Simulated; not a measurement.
# C₃H₁₁HfNO₃: single points with varied inputs

How do the results and run time of C₃H₁₁HfNO₃ respond when the settings are drawn wide?

The runs use an electronic-structure code, Gaussian basis; the settings change from run to run.

## (1) The relaxed structure

An earlier PBE0-D4 in a triple-zeta def2 set relaxation fixed the geometry. Hf takes a core potential in def2 sets; no spin-orbit term is included.

SMILES `CC[N](C)[Hf]([OH])([OH])[OH]`, 19 atoms, charge 0, spin multiplicity 1.

Atoms are counted from 1 here; the program's logs count them from 0.

Bond lengths: C1–C2 1.522 Å, C1–H9 1.092 Å, C1–H10 1.093 Å, C1–H11 1.092 Å, C2–N3 1.449 Å, C2–H12 1.102 Å, C2–H13 1.098 Å, N3–C4 1.442 Å, N3–Hf5 2.035 Å, C4–H14 1.101 Å, C4–H15 1.098 Å, C4–H16 1.093 Å, Hf5–O6 1.944 Å, Hf5–O7 1.938 Å, Hf5–O8 1.947 Å, O6–H17 0.951 Å, O7–H18 0.951 Å, O8–H19 0.952 Å. Angles: C2–C1–H9 110.3°, C2–C1–H10 110.6°, C2–C1–H11 111.6°, H9–C1–H10 108.4°, H9–C1–H11 108.2°, H10–C1–H11 107.6°, C1–C2–N3 114.4°, C1–C2–H12 109.5°, C1–C2–H13 108.3°, N3–C2–H12 109.7°, N3–C2–H13 108.8°, H12–C2–H13 105.7°, C2–N3–C4 114.2°, C2–N3–Hf5 119.1°, C4–N3–Hf5 126.7°, N3–C4–H14 111.5°, N3–C4–H15 112.8°, N3–C4–H16 110.3° and more.

Coordinates:

```
C     2.27826    0.13995   -0.80045
C     1.35352   -0.35856    0.30070
N    -0.03261   -0.49950   -0.09871
C    -0.27837   -1.59755   -1.00128
Hf   -1.41662    0.79078    0.65152
O    -0.57951    2.54527    0.68634
O    -2.97442    0.64637   -0.49266
O    -1.88242    0.28962    2.47451
H     1.94640    1.11685   -1.15952
H     3.30176    0.23819   -0.42911
H     2.29970   -0.54700   -1.64909
H     1.72735   -1.31972    0.68893
H     1.41042    0.34476    1.14228
H     0.04238   -2.55619   -0.56581
H     0.24307   -1.48394   -1.96115
H    -1.34522   -1.67426   -1.22472
H    -0.45087    3.41440    1.05086
H    -3.85250    0.84906   -0.79669
H    -1.79028   -0.33852    3.18407
```

## (2) PBE/def2-TZVPD

This run has unrestricted orbitals, D3(BJ) dispersion.

in.yaml

```yaml
crystal:
  periodic: [false, false, false]
  atoms:
    - {symbol: C, position_ang: [2.278262, 0.139947, -0.800449]}
    - {symbol: C, position_ang: [1.353521, -0.358560, 0.300698]}
    - {symbol: N, position_ang: [-0.032609, -0.499503, -0.098712]}
    - {symbol: C, position_ang: [-0.278374, -1.597553, -1.001277]}
    - {symbol: Hf, position_ang: [-1.416623, 0.790782, 0.651516]}
    - {symbol: O, position_ang: [-0.579510, 2.545271, 0.686343]}
    - {symbol: O, position_ang: [-2.974424, 0.646370, -0.492664]}
    - {symbol: O, position_ang: [-1.882422, 0.289620, 2.474508]}
    - {symbol: H, position_ang: [1.946398, 1.116847, -1.159520]}
    - {symbol: H, position_ang: [3.301756, 0.238195, -0.429109]}
    - {symbol: H, position_ang: [2.299705, -0.547000, -1.649090]}
    - {symbol: H, position_ang: [1.727347, -1.319718, 0.688930]}
    - {symbol: H, position_ang: [1.410420, 0.344759, 1.142284]}
    - {symbol: H, position_ang: [0.042378, -2.556188, -0.565810]}
    - {symbol: H, position_ang: [0.243068, -1.483941, -1.961151]}
    - {symbol: H, position_ang: [-1.345222, -1.674265, -1.224717]}
    - {symbol: H, position_ang: [-0.450871, 3.414401, 1.050860]}
    - {symbol: H, position_ang: [-3.852501, 0.849055, -0.796690]}
    - {symbol: H, position_ang: [-1.790279, -0.338519, 3.184069]}
basis:
  gaussian: {orbitals: def2-TZVPD}
magnetization: {spin_polarized: true, initial_magnetization: 0}
hamiltonian: {xc: {name: PBE}, dispersion: d3bj}
```

Started as:

```sh
> dft run in.yaml --threads 4 --pin off --events-out ev --progress --plain --max-ram 41984MiB --backend cuda --devices 0, --max-vram 37GiB
```

The log of the run:

```text
Functional definition: PBE
  name "PBE"
  cite "Perdew, Burke & Ernzerhof, Phys. Rev. Lett. 77, 3865 (1996) doi:10.1103/PhysRevLett.77.3865"
  parent pbe
  parameter kappa = 0.804
  parameter beta = 0.06672455060314922
  exchange = pbe_x(kappa = kappa, mu = beta*pi^2/3)
  correlation = pbe_c(beta = beta)
2181 factors; their error is unknown
mean field evaluation 1: about -12187.8391 eV, gradient 1.0e2 eV
mean field evaluation 2: about -11938.3890 eV, gradient 2.4e2 eV
mean field evaluation 4: about -12224.3467 eV, gradient 2.5e1 eV
mean field evaluation 8: about -12227.0533 eV, gradient 3.3e-1 eV
mean field evaluation 16: about -12226.9899 eV, gradient 5.8e-3 eV
mean field -12226.98984989 eV, -449.3335892320 hartree, gradient 2.0e-5 eV, S^2 0.000000; 0 other end points of the search recorded, 0 dependent functions left out
reference -12226.98993152 eV, -449.3335922319 hartree; 36, 36 occupied and 374, 374 virtual orbitals, 2181 factors
Total energy: -12227.42163742 eV, -449.3494571311 hartree
```

Run time: 4.6 s. Hardware: 1 × H100 (card shared with other runs) with 4 threads of AMD EPYC 7R13, shared host; peak host memory 1.1 GiB.

⟨S²⟩ 0.000.

## (3) HSE06/def2-mTZVP

Set apart from the defaults: a point charge of -1.00 e beside it.

Edit in.yaml of step 2 so:

```diff
@@ -23,4 +23,3 @@
 basis:
-  gaussian: {orbitals: def2-TZVPD}
-magnetization: {spin_polarized: true, initial_magnetization: 0}
-hamiltonian: {xc: {name: PBE}, dispersion: d3bj}
+  gaussian: {orbitals: def2-mTZVP, point_charges: [{charge: -1.00, position_ang: [7.878, -0.433, -0.256]}]}
+hamiltonian: {xc: {name: HSE06}}
```

Started as:

```sh
> dft run in.yaml --threads 4 --pin off --events-out ev --progress --plain --max-ram 41984MiB --backend cpu
```

The log of the run, cut to the lines that bear on the results:

```text
Functional definition: HSE06
  name "HSE06"
  cite "Heyd, Scuseria & Ernzerhof, J. Chem. Phys. 118, 8207 (2003) doi:10.1063/1.1564060"
  cite "Krukau, Vydrov, Izmaylov & Scuseria, J. Chem. Phys. 125, 224106 (2006) doi:10.1063/1.2404663"
  cite "Heyd & Scuseria, J. Chem. Phys. 120, 7274 (2004) doi:10.1063/1.1668634"
  cite "Ernzerhof & Perdew, J. Chem. Phys. 109, 3313 (1998) doi:10.1063/1.476928"
  cite "Perdew, Burke & Ernzerhof, Phys. Rev. Lett. 77, 3865 (1996) doi:10.1103/PhysRevLett.77.3865"
  parent pbe
[...]
  # The whole range is PBE's own exchange, as in plane waves. The composition of these papers is wPBEh.
[...]
2023 factors; their error is unknown
199 factors; integrals over basis functions are off by at most 3.3e-7 eV
[...]
mean field -12224.28971992 eV, -449.2343612859 hartree, gradient 4.4e-5 eV, S^2 0.000000; 0 other end points of the search recorded, 0 dependent functions left out
reference -12224.28978060 eV, -449.2343635160 hartree; 36, 36 occupied and 181, 181 virtual orbitals, 2023 factors
Total energy: -12224.28978060 eV, -449.2343635160 hartree
```

It took 3.7 s on 4 threads of AMD EPYC 7R13, shared host; peak memory 1.1 GiB.

## (4) MP2/def2-SVPD

This run has atoms shaken by 0.03 Å, a grid of angular degree 11, correlated electrons set to all.

in.yaml

```yaml
crystal:
  periodic: [false, false, false]
  atoms:
    - {symbol: C, position_ang: [2.284041, 0.131626, -0.784205]}
    - {symbol: C, position_ang: [1.381578, -0.343428, 0.299584]}
    - {symbol: N, position_ang: [-0.026323, -0.512308, -0.062502]}
    - {symbol: C, position_ang: [-0.255599, -1.541005, -0.948887]}
    - {symbol: Hf, position_ang: [-1.411813, 0.743132, 0.661386]}
    - {symbol: O, position_ang: [-0.603983, 2.592193, 0.662919]}
    - {symbol: O, position_ang: [-2.994649, 0.635268, -0.469187]}
    - {symbol: O, position_ang: [-1.898871, 0.319279, 2.480648]}
    - {symbol: H, position_ang: [1.900525, 1.128300, -1.158140]}
    - {symbol: H, position_ang: [3.344202, 0.175929, -0.450559]}
    - {symbol: H, position_ang: [2.286148, -0.560090, -1.672400]}
    - {symbol: H, position_ang: [1.693188, -1.310141, 0.711655]}
    - {symbol: H, position_ang: [1.390708, 0.351542, 1.099781]}
    - {symbol: H, position_ang: [0.001097, -2.548575, -0.596681]}
    - {symbol: H, position_ang: [0.303781, -1.500178, -2.021285]}
    - {symbol: H, position_ang: [-1.301546, -1.631396, -1.232672]}
    - {symbol: H, position_ang: [-0.451881, 3.420940, 1.088081]}
    - {symbol: H, position_ang: [-3.841627, 0.864401, -0.787623]}
    - {symbol: H, position_ang: [-1.831823, -0.353842, 3.185538]}
basis:
  gaussian: {orbitals: def2-SVPD, final_grid: {core_spheres: 5, valence_spheres: 4, degree: 11}}
hamiltonian: {xc: {name: HF}}
correlation: {method: mp2, electrons: all}
output: {forces: true}
```

Started as:

```sh
> dft run in.yaml --threads 4 --pin off --events-out ev --progress --plain --max-ram 41984MiB --backend cuda --devices 0, --max-vram 37GiB
```

The log of the run, cut to the lines that bear on the results:

```text
Functional definition: HF
  name "HF"
  cite "Fock, Z. Phys. 61, 126 (1930) doi:10.1007/BF01340294"
  parent pbe
[...]
2652 factors; integrals over basis functions are off by at most 1.1e-3 eV
[...]
mean field -12148.48509858 eV, -446.4485928338 hartree, gradient 4.7e-6 eV, S^2 0.000000; 0 other end points of the search recorded, 0 dependent functions left out
reference -12148.48509858 eV, -446.4485928338 hartree; 36, 36 occupied and 236, 236 virtual orbitals, 2652 factors
second order -41.38628315 eV of doubles, -0.00000000 eV of singles
[...]
Total energy: -12189.87138173 eV, -447.9695106871 hartree
Atom 0 at     2.284041     0.131626    -0.784205 Å, force     0.340023     0.409188    -1.938303 eV/Å
Atom 1 at     1.381578    -0.343428     0.299584 Å, force    -0.947505    -1.201488     0.163983 eV/Å
[...]
Atom 9 at     3.344202     0.175929    -0.450559 Å, force    -0.529947     0.294210    -0.038427 eV/Å
Atom 10 at     2.286148    -0.560090    -1.672400 Å, force    -0.080073     0.468782     0.714731 eV/Å
Atom 11 at     1.693188    -1.310141     0.711655 Å, force     0.445642    -0.203578     0.119480 eV/Å
Atom 12 at     1.390708     0.351542     1.099781 Å, force     0.319063     1.016200     1.248928 eV/Å
Atom 13 at     0.001097    -2.548575    -0.596681 Å, force     0.328005    -0.205557     0.481699 eV/Å
Atom 14 at     0.303781    -1.500178    -2.021285 Å, force    -0.949783     0.313290     2.176200 eV/Å
Atom 15 at    -1.301546    -1.631396    -1.232672 Å, force    -0.531988     0.179439    -0.061941 eV/Å
Atom 16 at    -0.451881     3.420940     1.088081 Å, force     0.129964     0.734538     0.357835 eV/Å
Atom 17 at    -3.841627     0.864401    -0.787623 Å, force    -1.321585     0.289804    -0.537398 eV/Å
Atom 18 at    -1.831823    -0.353842     3.185538 Å, force    -0.122485     0.686302    -0.531195 eV/Å
Dipole moment:     0.032116    -0.166844     0.152089 e Å
```

Run time: 5.5 s. Hardware: 1 × H100 (card shared with other runs) with 4 threads of AMD EPYC 7R13, shared host; peak host memory 1.3 GiB.

Largest force 4.622 eV/Å, dipole 1.10 D.

## (5) PBE-QIDH/def2-TZVP

Set apart from the defaults: atoms shaken by 0.15 Å, density fitting with def2-universal-jkfit, high accuracy.

in.yaml

```yaml
crystal:
  periodic: [false, false, false]
  atoms:
    - {symbol: C, position_ang: [2.354363, 0.168544, -0.816168]}
    - {symbol: C, position_ang: [1.191221, -0.348591, 0.243726]}
    - {symbol: N, position_ang: [-0.138840, -0.310594, 0.182900]}
    - {symbol: C, position_ang: [-0.499726, -1.773875, -0.916619]}
    - {symbol: Hf, position_ang: [-1.228256, 0.706616, 0.560519]}
    - {symbol: O, position_ang: [-0.465145, 2.820275, 0.996020]}
    - {symbol: O, position_ang: [-2.496410, 0.682261, -0.488776]}
    - {symbol: O, position_ang: [-2.020681, 0.609433, 2.250859]}
    - {symbol: H, position_ang: [1.739444, 1.085325, -1.096925]}
    - {symbol: H, position_ang: [3.386268, 0.312218, -0.366407]}
    - {symbol: H, position_ang: [1.997387, -0.562116, -1.689805]}
    - {symbol: H, position_ang: [1.652398, -1.635796, 0.691892]}
    - {symbol: H, position_ang: [1.457243, 0.356662, 1.224473]}
    - {symbol: H, position_ang: [-0.005068, -2.490024, -0.805960]}
    - {symbol: H, position_ang: [0.034196, -1.709963, -2.045965]}
    - {symbol: H, position_ang: [-1.271270, -1.519054, -1.256553]}
    - {symbol: H, position_ang: [-0.341672, 3.473012, 0.827035]}
    - {symbol: H, position_ang: [-3.858225, 0.865306, -0.704808]}
    - {symbol: H, position_ang: [-1.866737, -0.520571, 3.209187]}
basis:
  gaussian: {orbitals: def2-TZVP, fitting: {mean_field: def2-universal-jkfit}}
hamiltonian: {xc: {name: PBE-QIDH}}
accuracy: high
output: {forces: true}
```

Launched as before.

The log of the run, cut to the lines that bear on the results:

```text
Functional definition: PBE-QIDH
  name "PBE-QIDH"
  cite "Brémond, Sancho-García, Pérez-Jiménez & Adamo, J. Chem. Phys. 141, 031101 (2014) doi:10.1063/1.4890314"
  cite "Perdew, Burke & Ernzerhof, Phys. Rev. Lett. 77, 3865 (1996) doi:10.1103/PhysRevLett.77.3865"
[...]
958 factors; integrals over basis functions are off by at most 8.8e-1 eV
[...]
mean field -12177.79570476 eV, -447.5257377436 hartree, gradient 6.6e-8 eV, S^2 0.000000; 0 other end points of the search recorded, 0 dependent functions left out; unrestricted orbitals would lower it
7 core orbitals not correlated: weight in the atoms' cores, before any rotation towards them, 1.000 or more for the frozen orbitals, at most 0.000 for the correlated occupied ones
reference -12177.79570655 eV, -447.5257378094 hartree; 29, 29 occupied and 287, 287 virtual orbitals, 958 factors
[...]
Atom 9 at     3.386268     0.312218    -0.366407 Å, force    -1.708169    -0.578449    -0.957465 eV/Å
Atom 10 at     1.997387    -0.562116    -1.689805 Å, force     2.432724     1.476128     1.406806 eV/Å
Atom 11 at     1.652398    -1.635796     0.691892 Å, force    -1.348707     3.804321    -1.156693 eV/Å
Atom 12 at     1.457243     0.356662     1.224473 Å, force    -0.416539    -1.727846    -2.038315 eV/Å
Atom 13 at    -0.005068    -2.490024    -0.805960 Å, force     6.279597   -11.687222     4.220523 eV/Å
Atom 14 at     0.034196    -1.709963    -2.045965 Å, force    -0.496721     1.324470     2.467393 eV/Å
Atom 15 at    -1.271270    -1.519054    -1.256553 Å, force   -12.682557     2.185099    -3.654483 eV/Å
Atom 16 at    -0.341672     3.473012     0.827035 Å, force     7.331464    38.953333   -10.360609 eV/Å
Atom 17 at    -3.858225     0.865306    -0.704808 Å, force     6.444022    -0.856552     0.944684 eV/Å
Atom 18 at    -1.866737    -0.520571     3.209187 Å, force    -0.614425     4.657201    -3.875836 eV/Å
Dipole moment:    -0.155070    -1.156124    -0.832919 e Å
```

It took 8.5 s on 1 × H100 (card shared with other runs) with 4 threads of AMD EPYC 7R13, shared host; peak host memory 1.5 GiB.

Largest force 43.534 eV/Å, dipole 6.88 D.

## (6) SVWN5/def2-mTZVP

Set apart from the defaults: relativity set to none, high accuracy.

in.yaml

```yaml
crystal:
  periodic: [false, false, false]
  atoms:
    - {symbol: C, position_ang: [2.278262, 0.139947, -0.800449]}
    - {symbol: C, position_ang: [1.353521, -0.358560, 0.300698]}
    - {symbol: N, position_ang: [-0.032609, -0.499503, -0.098712]}
    - {symbol: C, position_ang: [-0.278374, -1.597553, -1.001277]}
    - {symbol: Hf, position_ang: [-1.416623, 0.790782, 0.651516]}
    - {symbol: O, position_ang: [-0.579510, 2.545271, 0.686343]}
    - {symbol: O, position_ang: [-2.974424, 0.646370, -0.492664]}
    - {symbol: O, position_ang: [-1.882422, 0.289620, 2.474508]}
    - {symbol: H, position_ang: [1.946398, 1.116847, -1.159520]}
    - {symbol: H, position_ang: [3.301756, 0.238195, -0.429109]}
    - {symbol: H, position_ang: [2.299705, -0.547000, -1.649090]}
    - {symbol: H, position_ang: [1.727347, -1.319718, 0.688930]}
    - {symbol: H, position_ang: [1.410420, 0.344759, 1.142284]}
    - {symbol: H, position_ang: [0.042378, -2.556188, -0.565810]}
    - {symbol: H, position_ang: [0.243068, -1.483941, -1.961151]}
    - {symbol: H, position_ang: [-1.345222, -1.674265, -1.224717]}
    - {symbol: H, position_ang: [-0.450871, 3.414401, 1.050860]}
    - {symbol: H, position_ang: [-3.852501, 0.849055, -0.796690]}
    - {symbol: H, position_ang: [-1.790279, -0.338519, 3.184069]}
basis:
  gaussian: {orbitals: def2-mTZVP}
hamiltonian: {xc: {name: SVWN5}, pseudopotentials: {relativity: none}}
accuracy: high
output: {forces: true}
```

Started as:

```sh
> dft run in.yaml --threads 4 --pin off --events-out ev --progress --plain --max-ram 41984MiB --backend cpu
```

The log of the run, cut to the lines that bear on the results:

```text
Functional definition: SVWN5
  name "SVWN5"
  cite "Dirac, Proc. Camb. Phil. Soc. 26, 376 (1930) doi:10.1017/S0305004100016108"
  cite "Slater, Phys. Rev. 81, 385 (1951) doi:10.1103/PhysRev.81.385"
  cite "Vosko, Wilk & Nusair, Can. J. Phys. 58, 1200 (1980) doi:10.1139/p80-159"
[...]
4496 factors; integrals over basis functions are off by at most 1.0e-7 eV
[...]
mean field -12148.19436764 eV, -446.4379086690 hartree, gradient 1.4e-8 eV, S^2 0.000000; 0 other end points of the search recorded, 0 dependent functions left out
[...]
reference -12148.19437334 eV, -446.4379088785 hartree; 36, 36 occupied and 181, 181 virtual orbitals, 4496 factors
Total energy: -12148.19437334 eV, -446.4379088785 hartree
Atom 0 at     2.278262     0.139947    -0.800449 Å, force    -0.371220    -0.209279     0.401519 eV/Å
[...]
Atom 9 at     3.301756     0.238195    -0.429109 Å, force     0.282082     0.024629     0.093754 eV/Å
Atom 10 at     2.299705    -0.547000    -1.649090 Å, force    -0.001692    -0.211392    -0.254460 eV/Å
Atom 11 at     1.727347    -1.319718     0.688930 Å, force     0.085595    -0.302581     0.113581 eV/Å
Atom 12 at     1.410420     0.344759     1.142284 Å, force     0.004760     0.215977     0.256494 eV/Å
Atom 13 at     0.042378    -2.556188    -0.565810 Å, force     0.103647    -0.268760     0.140651 eV/Å
Atom 14 at     0.243068    -1.483941    -1.961151 Å, force     0.172446     0.049044    -0.287779 eV/Å
Atom 15 at    -1.345222    -1.674265    -1.224717 Å, force    -0.317511    -0.015953    -0.068982 eV/Å
Atom 16 at    -0.450871     3.414401     1.050860 Å, force     0.076537     0.837274     0.415061 eV/Å
Atom 17 at    -3.852501     0.849055    -0.796690 Å, force    -0.877196     0.246996    -0.247639 eV/Å
Atom 18 at    -1.790279    -0.338519     3.184069 Å, force     0.144694    -0.658231     0.647607 eV/Å
Dipole moment:    -0.036222    -0.004247     0.103558 e Å
```

It took 16 s on 4 threads of AMD EPYC 7R13, shared host; peak memory 1.4 GiB.

Largest force 1.054 eV/Å, dipole 0.53 D.

## (7) LC-wPBE/def2-SVP

Set apart from the defaults: high accuracy, the search for lower states set to full.

Edit in.yaml of step 6 so:

```diff
@@ -23,5 +23,6 @@
 basis:
-  gaussian: {orbitals: def2-mTZVP}
-hamiltonian: {xc: {name: SVWN5}, pseudopotentials: {relativity: none}}
+  gaussian: {orbitals: def2-SVP}
+hamiltonian: {xc: {name: LC-wPBE}}
 accuracy: high
+scf: {lower_state_search: full}
 output: {forces: true}
```

Launched as before.

The log of the run, cut to the lines that bear on the results:

```text
Functional definition: LC-wPBE
  name "LC-wPBE"
  cite "Vydrov & Scuseria, J. Chem. Phys. 125, 234109 (2006) doi:10.1063/1.2409292"
  cite "Heyd & Scuseria, J. Chem. Phys. 120, 7274 (2004) doi:10.1063/1.1668634"
  cite "Ernzerhof & Perdew, J. Chem. Phys. 109, 3313 (1998) doi:10.1063/1.476928"
  cite "Perdew, Burke & Ernzerhof, Phys. Rev. Lett. 77, 3865 (1996) doi:10.1103/PhysRevLett.77.3865"
  parent pbe
[...]
4543 factors; integrals over basis functions are off by at most 3.0e-8 eV
1046 factors; integrals over basis functions are off by at most 2.2e-9 eV
[...]
mean field -12220.46343439 eV, -449.0937478860 hartree, gradient 7.6e-8 eV, S^2 0.000000; 3 other end points of the search recorded, 0 dependent functions left out
[...]
reference -12220.46343439 eV, -449.0937478861 hartree; 36, 36 occupied and 149, 149 virtual orbitals, 4543 factors
[...]
Atom 9 at     3.301756     0.238195    -0.429109 Å, force     0.220229     0.027855     0.058122 eV/Å
Atom 10 at     2.299705    -0.547000    -1.649090 Å, force     0.010986    -0.141929    -0.193435 eV/Å
Atom 11 at     1.727347    -1.319718     0.688930 Å, force     0.083420    -0.156307     0.091759 eV/Å
Atom 12 at     1.410420     0.344759     1.142284 Å, force     0.041519     0.128330     0.187492 eV/Å
Atom 13 at     0.042378    -2.556188    -0.565810 Å, force     0.038025    -0.195719     0.056459 eV/Å
Atom 14 at     0.243068    -1.483941    -1.961151 Å, force     0.084819     0.009591    -0.201979 eV/Å
Atom 15 at    -1.345222    -1.674265    -1.224717 Å, force    -0.243941    -0.039805    -0.061286 eV/Å
Atom 16 at    -0.450871     3.414401     1.050860 Å, force     0.099356     0.271856     0.050059 eV/Å
Atom 17 at    -3.852501     0.849055    -0.796690 Å, force    -0.248592     0.000498    -0.151660 eV/Å
Atom 18 at    -1.790279    -0.338519     3.184069 Å, force    -0.044653    -0.117608     0.270788 eV/Å
Dipole moment:    -0.076354     0.025438     0.137712 e Å
```

Wall time 23 s (4 threads of AMD EPYC 7R13, shared host); peak memory 1.4 GiB.

Largest force 0.299 eV/Å, dipole 0.77 D.

(Part 1 of 2 ends here.)
